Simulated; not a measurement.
# Si7Ge: a frozen normal mode

The task, for Si7Ge: freeze in mode 14 at growing amplitude.

Program: an electronic-structure code. Level of theory: DFT PBEsol, scalar-relativistic, plane waves, PAW. These are calculated values, not measurements.

1 further run of the same task is left out (set aside as unsound or not needed). Runs told in other sessions of the task aren't counted.

**1. Starting point**

The structure is cubic, space group P-43m (No. 215). The conventional cell has a = 5.459 Å, b = 5.459 Å, c = 5.459 Å, α = 90.00°, β = 90.00°, γ = 90.00°. Si (site symmetry 3m) is surrounded by 3 Si at 2.36 Å and 1 Ge at 2.39 Å. Si (site symmetry -42m) has 4 Si at 2.36 Å in its first shell of neighbours. Around Ge (site symmetry -43m) lie 4 Si at 2.39 Å.

Coordinates:

```cif
data_structure
_symmetry_space_group_name_H-M 'P-43m'
_symmetry_Int_Tables_number 215
_cell_length_a 5.4592
_cell_length_b 5.4592
_cell_length_c 5.4592
_cell_angle_alpha 90.000
_cell_angle_beta 90.000
_cell_angle_gamma 90.000
_cell_volume 162.70
loop_
_atom_site_label
_atom_site_type_symbol
_atom_site_symmetry_multiplicity
_atom_site_Wyckoff_symbol
_atom_site_fract_x
_atom_site_fract_y
_atom_site_fract_z
_atom_site_occupancy
Si1 Si 4 e 0.25260 0.25260 0.25260 1
Si2 Si 3 c 0.00000 0.50000 0.50000 1
Ge1 Ge 1 a 0.00000 0.00000 0.00000 1
```

It goes back to an entry of the Materials Project, which need not be the stable form.

It is the result of an earlier relaxation at this level (volume 20.34 Å³/atom; gap on the mesh: 0.28 eV).

**2. The reference cell**

The reference gives a free energy of -8603.9052 eV, pressure 0.00 GPa, largest force 0.001 eV/Å and gap on the mesh 0.28 eV. It was computed beforehand with the settings of the runs below.

**3. Setting up a frozen normal mode**

Mode 14 of the phonon run on this cell, counted from the lowest, is frozen in: each atom moves by x times its row below, so x is the largest displacement.

```
atom      ux      uy      uz
 Si1  -0.408  -0.408   0.817
 Si2   0.000   0.000   0.000
 Si3   0.000   0.000   0.000
 Si4   0.000   0.000   0.000
 Si5   0.408  -0.408  -0.817
 Si6   0.408   0.408   0.817
 Si7  -0.408   0.408  -0.817
 Ge8   0.000   0.000   0.000
```

**4. x = -0.300 Å**

Contents of input.yaml:

```yaml
crystal:
  lattice:
    - [5.45917681, 0.0, 0.0]
    - [0.0, 5.45917681, 0.0]
    - [0.0, 0.0, 5.45917681]
  atoms:
    - { symbol: Si, position: [0.275032289, 0.275032289, 0.2077284675] }
    - { symbol: Si, position: [0.0, 0.5, 0.5] }
    - { symbol: Si, position: [0.5, 0.5, 0.0] }
    - { symbol: Si, position: [0.5, 0.0, 0.5] }
    - { symbol: Si, position: [0.724967711, 0.275032289, 0.7922715325] }
    - { symbol: Si, position: [0.724967711, 0.724967711, 0.2077284675] }
    - { symbol: Si, position: [0.275032289, 0.724967711, 0.7922715325] }
    - { symbol: Ge, position: [0.0, 0.0, 0.0] }
basis:
  ecutwfc: 420
kpoints:
  mp_grid: { grid: [6, 6, 6] }
hamiltonian:
  xc: pbesol
scf:
  occupations: { method: gaussian, width: 0.03 }
output:
  forces: true
  stress: true
  eigenvalues: true
  write_density: true
  write_potential: true
  elf: true
  volumetric_format: npy
```

Command:

```console
$ dft run input.yaml --threads 2 --pin off --max-ram 5120MiB --backend cpu --events-out ev --progress --plain --runs-dir out
```

Log:

```text
Warning: RAYON_NUM_THREADS=2 ignored (pool sized by the plan → 2); use --threads N
Engine: dft, aarch64-unknown-linux-gnu
Pseudopotentials: kind: paw
Pseudopotential: Si, paw, valence charge 4, recommended cutoff 420 eV (normal), Si.paw
Pseudopotential: Ge, paw, valence charge 14, recommended cutoff 420 eV (normal), Ge.paw
Functional definition: PBEsol
  exchange = pbesol_x
  correlation = pbesol_c
Crystal: 8 atoms, lattice volume = 162.698 Å³
Basis set: ecut = 420 eV, 3191 PW (Γ), exchange–correlation on 80×80×80 points (8 copies of the dense FFT grid, shifted against one another)
Bands: 29, of which v1, the nominal top of the filled ones, is band 21 counted from 1 (20 counted from 0)
Symmetry: 8 space group operations
Space group: P-42m (ITA 111), of the structure as read, at distance tolerance 5.5e-5 Å
k-points: 40 of 216 (time reversal used)
Non-local potential: Si, projectors of the file, l = 0: 2, l = 1: 2, l = 2: 2
Non-local potential: Ge, projectors of the file, l = 0: 2, l = 1: 2, l = 2: 3, l = 3: 1
PAW form: soft (Blöchl's): semilocal exchange-correlation on the pseudo side does not see the compensation charge
PAW frozen core: Si, regenerated for the run's functional, and the local potential with it (the file was generated under x = pbe(κ = 0.804, μ = 0.2195149727645171), c = pbe(β = 0.06672455060314922))
PAW frozen core: Ge, regenerated for the run's functional, and the local potential with it (the file was generated under x = pbe(κ = 0.804, μ = 0.2195149727645171), c = pbe(β = 0.06672455060314922))
PAW one-centre angular grid: Si, 110 points (default); XC on 64 Gauss nodes
PAW one-centre angular grid: Ge, 590 points (default); XC on 64 Gauss nodes
Initial density: superposition of atomic densities (neutral atoms: chi_scale 0, normalization atom), corrected by the library's trained network
Initial wavefunctions: pseudopotential atomic-orbital guess
Functional: x = pbesol(κ = 0.804, μ = 0.12345679012345678), c = pbesol(β = 0.046)
SCF iter   1: F=—  HF=-8600.436002 eV  |F-HF|=—  |Δ(HF+E_count)|=         —  Δρ=2.69e-3  dr2=2.18e-2  ethr=1.77e-3  ⟨swp⟩=8.0  Hψ=6391  notcnv=0  defer=6
preconditioner: auto → Resta (q_TF=auto, 2.177 Å⁻¹)  ε∞=5.5  [insulator: Δε(μ)=0.100 eV  Ē_g=7.725 eV  σ=0.030 eV  W_gap=0.78  n_scr=26 (ndim 8)  ℏωp=16.5 eV  f_vac=0.000  D(μ)=1.25/eV (n_scr^D=6)  ε∞_Penn≈5.5]
SCF iter   2: F=—  HF=-8600.432624 eV  |F-HF|=—  |Δ(HF+E_count)|=   3.38e-3  Δρ=1.47e-3  dr2=4.46e-3  ethr=5.20e-5  ⟨swp⟩=2.6  Hψ=1979  notcnv=0  defer=85
SCF iter   3: F=—  HF=-8600.431979 eV  |F-HF|=—  |Δ(HF+E_count)|=   6.45e-4  Δρ=4.55e-4  dr2=5.66e-4  ethr=1.06e-5  ⟨swp⟩=2.0  Hψ=1898  notcnv=0  defer=85
SCF iter   4: F=—  HF=-8600.431872 eV  |F-HF|=—  |Δ(HF+E_count)|=   1.07e-4  Δρ=1.55e-4  dr2=5.83e-5  ethr=1.35e-6  ⟨swp⟩=2.0  Hψ=1853  notcnv=0  defer=85
SCF iter   5: F=—  HF=-8600.431788 eV  |F-HF|=—  |Δ(HF+E_count)|=   8.41e-5  Δρ=7.03e-5  dr2=8.33e-6  ethr=1.39e-7  ⟨swp⟩=2.0  Hψ=1860  notcnv=0  defer=85
SCF iter   6: F=—  HF=-8600.431791 eV  |F-HF|=—  |Δ(HF+E_count)|=   3.44e-6  Δρ=1.83e-5  dr2=7.93e-7  ethr=1.98e-8  ⟨swp⟩=2.9  Hψ=1873  notcnv=0  defer=85
SCF iter   7: F=-8600.431792 eV  HF=-8600.431792 eV  |F-HF|=1.40e-8  |Δ(HF+E_count)|=   3.72e-7  Δρ=3.29e-6  dr2=4.13e-8  ethr=2.38e-10  ⟨swp⟩=12.9  Hψ=8853  notcnv=0
SCF 1 converged in 7 iterations: F = -8600.431792 eV  dr2 = 4.13e-8
SCF converged after 7 iterations
Free energy (F): -8600.431792 eV
Harris-Foulkes:  -8600.431792 eV  (|F-HF|=1.40e-8)
Internal energy: -8600.431213 eV  (E = F + TS)
E sigma→0 (E₀):  -8600.431502 eV
Entropy (-TS):   -0.000578 eV (-0.072 meV/atom)
Fermi energy:    6.417789 eV
--- Per-component energies (eV) ---
  E_band       = -137.596388
  E_kinetic    = 396.337554
  E_local      = -3233.572195  (includes V_loc(G=0)·N_el)
  E_nonlocal   = 606.224026
  E_hartree    = 1409.132145
  E_xc         = -458.662902
  E_vxc        = -393.544999  (∫ρ·V_xc dr)
  E_paw        = -5472.182279  (= ΣΔE_a)
  E_vpaw       = -331.305316  (= ΣTr[D̂ρ^β])
  E_aug_tail   = 0.000346  (compensation charges beyond the density's cutoff)
  E_ewald      = -1848.846769
  E_core_change = 1.138861  (= ΣΔE_core)
  E_smearing   = -0.000578  (= −TS)
  E_closure    = -0.000000  (closes the sum)
  Σ components = -8600.431792   (vs F -8600.431792, Δ=0.00e0)
--- Forces (eV/Å), atoms counted from 1 ---
  atom   1  Si    -3.07936180    -3.07936180     4.46196544
  atom   2  Si    -0.00000000     0.00000000     0.00000000
  atom   3  Si    -0.00000000     0.00000000     0.00000000
  atom   4  Si    -0.00000000     0.00000000     0.00000000
  atom   5  Si     3.07936180    -3.07936180    -4.46196544
  atom   6  Si     3.07936180     3.07936180     4.46196544
  atom   7  Si    -3.07936180     3.07936180    -4.46196544
  atom   8  Ge    -0.00000000     0.00000000     0.00000000
  max |Σ_I F_I| component: 8.88e-16 eV/Å
--- Stress (GPa, compression-positive) ---
        6.237269       0.000000       0.000000
        0.000000       6.237269      -0.000000
        0.000000      -0.000000       2.779739
  P = ⅓ Tr σ = 5.0848 GPa (50.848 kbar)
--- Band table (eV; the first three rows and the last of 40) ---
  k-point 0: bands = ["-17.8506", "-17.8506", "-17.8429", "-17.8426", "-17.8092", "-6.0790", "-2.6441", "-1.6203", "-1.6203", "-1.4196", "-1.3628", "-0.7413", "3.0811", "3.0811", "3.1935", "3.8784", "3.8784", "4.0292", "6.0126", "6.1427", "6.3439", "6.3622", "6.3622", "7.3271", "7.3412", "7.3412", "8.1179", "9.2676", "9.2676"]
  k-point 1: bands = ["-17.8506", "-17.8506", "-17.8429", "-17.8426", "-17.8092", "-5.9983", "-2.7333", "-2.3819", "-1.5854", "-1.5854", "-0.6813", "-0.1325", "2.9703", "2.9703", "3.0118", "3.4674", "3.7408", "3.7408", "5.6476", "6.2819", "6.2819", "6.6273", "6.8585", "7.0232", "7.6308", "7.6308", "8.5888", "9.1113", "9.8537"]
  k-point 2: bands = ["-17.8506", "-17.8506", "-17.8429", "-17.8426", "-17.8092", "-5.8009", "-3.4002", "-2.5068", "-1.5111", "-1.5111", "-0.5452", "1.1460", "2.6311", "2.6311", "2.7486", "2.7615", "3.7728", "3.7728", "4.4799", "5.7655", "5.7655", "6.8642", "7.2022", "8.4543", "8.8108", "8.9040", "8.9040", "9.8033", "10.5900"]
  k-point 39: bands = ["-17.8507", "-17.8507", "-17.8431", "-17.8424", "-17.8090", "-4.9079", "-3.6323", "-2.7560", "-2.7560", "-0.9191", "-0.9191", "-0.9060", "0.4575", "4.1941", "4.1941", "4.7040", "5.4621", "5.4621", "5.8764", "6.0506", "6.0559", "7.1501", "7.4985", "7.4985", "7.6185", "8.6466", "8.7725", "10.0058", "10.1605"]
```

Run time: 13 s. Hardware: 2 threads of Arm Neoverse V2, shared host; peak memory 0.45 GiB.

Density in a lattice plane of the grid's cell (edges 5.46 and 5.46 Å, at 0.000 of the third edge), which holds Si and Ge.

Ten even steps from '0' (0.00 e/Å³) to '9' (56.62 e/Å³):
```
420000000000000000000002
000000000000000000000000
000000000000000000000000
000000000000000000000000
000000000000000000000000
000000000000000000000000
000000000000000000000000
000000000000000000000000
000000000000000000000000
000000000000000000000000
000000000000000000000000
000000000000000000000000
000000000000000000000000
000000000000000000000000
000000000000000000000000
000000000000000000000000
000000000000000000000000
000000000000000000000000
420000000000000000000002
951000000000000000000015
```
Columns run along the first of these edges and rows up along the second, over one cell in 24 and 20 even steps from the bottom left corner. Atoms in the plane (fractional): Si at (0.50, 0.50), Ge at (0.00, 0.00).

ELF in the same plane.

Ten even steps from '0' (0.01) to '9' (0.76):
```
001456532100000123565410
124566542110001124566542
445677543221112234577654
556665544443334444556665
555544456666666665444555
222223468888888886432222
001113579998889997531110
000013689986568998631000
000013689854445898631000
000013688645754688631000
000013689854445898631000
000013689986568998631000
001113579998889997531110
222223468888888886432222
555544456666666665444555
556665544443334444556665
445677543221112234577654
124566542110001124566542
001456532100000123565410
301355531000000013555310
```
Columns run along the first of these edges and rows up along the second, over one cell in 24 and 20 even steps from the bottom left corner. Atoms in the plane (fractional): Si at (0.50, 0.50), Ge at (0.00, 0.00).

Both are smooth fields of the valence electrons: close to the nuclei they are not physical.

The highest ELF values outside the cores: 0.95 on the Si–Si line, 1.0 Å from Si; 0.91 on the Si–Ge line, 0.9 Å from Si.

**5. Point x = 0.225 Å**

Contents of input.yaml:

```yaml
crystal:
  lattice:
    - [5.45917681, 0.0, 0.0]
    - [0.0, 5.45917681, 0.0]
    - [0.0, 0.0, 5.45917681]
  atoms:
    - { symbol: Si, position: [0.2357717264, 0.2357717264, 0.2862495925] }
    - { symbol: Si, position: [0.0, 0.5, 0.5] }
    - { symbol: Si, position: [0.5, 0.5, 0.0] }
    - { symbol: Si, position: [0.5, 0.0, 0.5] }
    - { symbol: Si, position: [0.7642282736, 0.2357717264, 0.7137504075] }
    - { symbol: Si, position: [0.7642282736, 0.7642282736, 0.2862495925] }
    - { symbol: Si, position: [0.2357717264, 0.7642282736, 0.7137504075] }
    - { symbol: Ge, position: [0.0, 0.0, 0.0] }
basis:
  ecutwfc: 420
kpoints:
  mp_grid: { grid: [6, 6, 6] }
hamiltonian:
  xc: pbesol
scf:
  occupations: { method: gaussian, width: 0.03 }
output:
  forces: true
  stress: true
  eigenvalues: true
```

Command:

```console
$ dft run input.yaml --threads 2 --pin off --max-ram 5120MiB --backend cpu --events-out ev --progress --plain --runs-dir out
```

Log, cut to the lines that bear on the results:

```text
Warning: RAYON_NUM_THREADS=2 ignored (pool sized by the plan → 2); use --threads N
[...]
Pseudopotentials: kind: paw
Pseudopotential: Si, paw, valence charge 4, recommended cutoff 420 eV (normal), Si.paw
Pseudopotential: Ge, paw, valence charge 14, recommended cutoff 420 eV (normal), Ge.paw
Functional definition: PBEsol
[...]
Crystal: 8 atoms, lattice volume = 162.698 Å³
Basis set: ecut = 420 eV, 3191 PW (Γ), exchange–correlation on 80×80×80 points (8 copies of the dense FFT grid, shifted against one another)
Bands: 29, of which v1, the nominal top of the filled ones, is band 21 counted from 1 (20 counted from 0)
Symmetry: 8 space group operations
Space group: P-42m (ITA 111), of the structure as read, at distance tolerance 5.5e-5 Å
k-points: 40 of 216 (time reversal used)
[...]
SCF converged after 7 iterations
Free energy (F): -8602.419297 eV
[...]
E sigma→0 (E₀):  -8602.419218 eV
Entropy (-TS):   -0.000157 eV (-0.020 meV/atom)
Fermi energy:    6.511278 eV
[...]
--- Forces (eV/Å), atoms counted from 1 ---
  atom   1  Si     1.04792053     1.04792053    -2.64567721
  atom   2  Si     0.00000000     0.00000000     0.00000000
  atom   3  Si    -0.00000000     0.00000000     0.00000000
  atom   4  Si    -0.00000000     0.00000000     0.00000000
  atom   5  Si    -1.04792053     1.04792053     2.64567721
  atom   6  Si    -1.04792053    -1.04792053    -2.64567721
  atom   7  Si     1.04792053    -1.04792053     2.64567721
  atom   8  Ge     0.00000000     0.00000000     0.00000000
[...]
--- Stress (GPa, compression-positive) ---
        2.620280       0.000000       0.000000
        0.000000       2.620280      -0.000000
        0.000000      -0.000000       0.232477
  P = ⅓ Tr σ = 1.8243 GPa (18.243 kbar)
--- Band table (eV; the first three rows and the last of 40) ---
[... band rows left out ...]
[...]
```

Wall time 8.8 s (2 threads of Arm Neoverse V2, shared host); peak memory 0.43 GiB.

**6. At x = -0.150 Å**

Contents of input.yaml:

```yaml
crystal:
  lattice:
    - [5.45917681, 0.0, 0.0]
    - [0.0, 5.45917681, 0.0]
    - [0.0, 0.0, 5.45917681]
  atoms:
    - { symbol: Si, position: [0.2638149854, 0.2638149854, 0.2301630746] }
    - { symbol: Si, position: [0.0, 0.5, 0.5] }
    - { symbol: Si, position: [0.5, 0.5, 0.0] }
    - { symbol: Si, position: [0.5, 0.0, 0.5] }
    - { symbol: Si, position: [0.7361850146, 0.2638149854, 0.7698369254] }
    - { symbol: Si, position: [0.7361850146, 0.7361850146, 0.2301630746] }
    - { symbol: Si, position: [0.2638149854, 0.7361850146, 0.7698369254] }
    - { symbol: Ge, position: [0.0, 0.0, 0.0] }
basis:
  ecutwfc: 420
kpoints:
  mp_grid: { grid: [6, 6, 6] }
hamiltonian:
  xc: pbesol
scf:
  occupations: { method: gaussian, width: 0.03 }
output:
  forces: true
  stress: true
  eigenvalues: true
```

Command:

```console
$ dft run input.yaml --threads 2 --pin off --max-ram 5120MiB --backend cpu --events-out ev --progress --plain --runs-dir out
```

Log, cut to the lines that bear on the results:

```text
Warning: RAYON_NUM_THREADS=2 ignored (pool sized by the plan → 2); use --threads N
[...]
Pseudopotentials: kind: paw
Pseudopotential: Si, paw, valence charge 4, recommended cutoff 420 eV (normal), Si.paw
Pseudopotential: Ge, paw, valence charge 14, recommended cutoff 420 eV (normal), Ge.paw
Functional definition: PBEsol
[...]
Crystal: 8 atoms, lattice volume = 162.698 Å³
Basis set: ecut = 420 eV, 3191 PW (Γ), exchange–correlation on 80×80×80 points (8 copies of the dense FFT grid, shifted against one another)
Bands: 29, of which v1, the nominal top of the filled ones, is band 21 counted from 1 (20 counted from 0)
Symmetry: 8 space group operations
Space group: P-42m (ITA 111), of the structure as read, at distance tolerance 5.5e-5 Å
k-points: 40 of 216 (time reversal used)
[...]
SCF converged after 7 iterations
Free energy (F): -8603.092873 eV
[...]
E sigma→0 (E₀):  -8603.092872 eV
Entropy (-TS):   -0.000001 eV (-0.000 meV/atom)
Fermi energy:    6.535495 eV
[...]
--- Forces (eV/Å), atoms counted from 1 ---
  atom   1  Si    -1.25930275    -1.25930275     2.17165671
  atom   2  Si    -0.00000000     0.00000000     0.00000000
  atom   3  Si    -0.00000000     0.00000000     0.00000000
  atom   4  Si    -0.00000000     0.00000000     0.00000000
  atom   5  Si     1.25930275    -1.25930275    -2.17165671
  atom   6  Si     1.25930275     1.25930275     2.17165671
  atom   7  Si    -1.25930275     1.25930275    -2.17165671
  atom   8  Ge    -0.00000000     0.00000000     0.00000000
[...]
--- Stress (GPa, compression-positive) ---
        1.401732       0.000000       0.000000
        0.000000       1.401732      -0.000000
        0.000000      -0.000000       0.654377
  P = ⅓ Tr σ = 1.1526 GPa (11.526 kbar)
--- Band table (eV; the first three rows and the last of 40) ---
[... band rows left out ...]
[...]
```

Run time: 8.9 s. Hardware: 2 threads of Arm Neoverse V2, shared host; peak memory 0.44 GiB.

(Continued in part 2 of 2.)
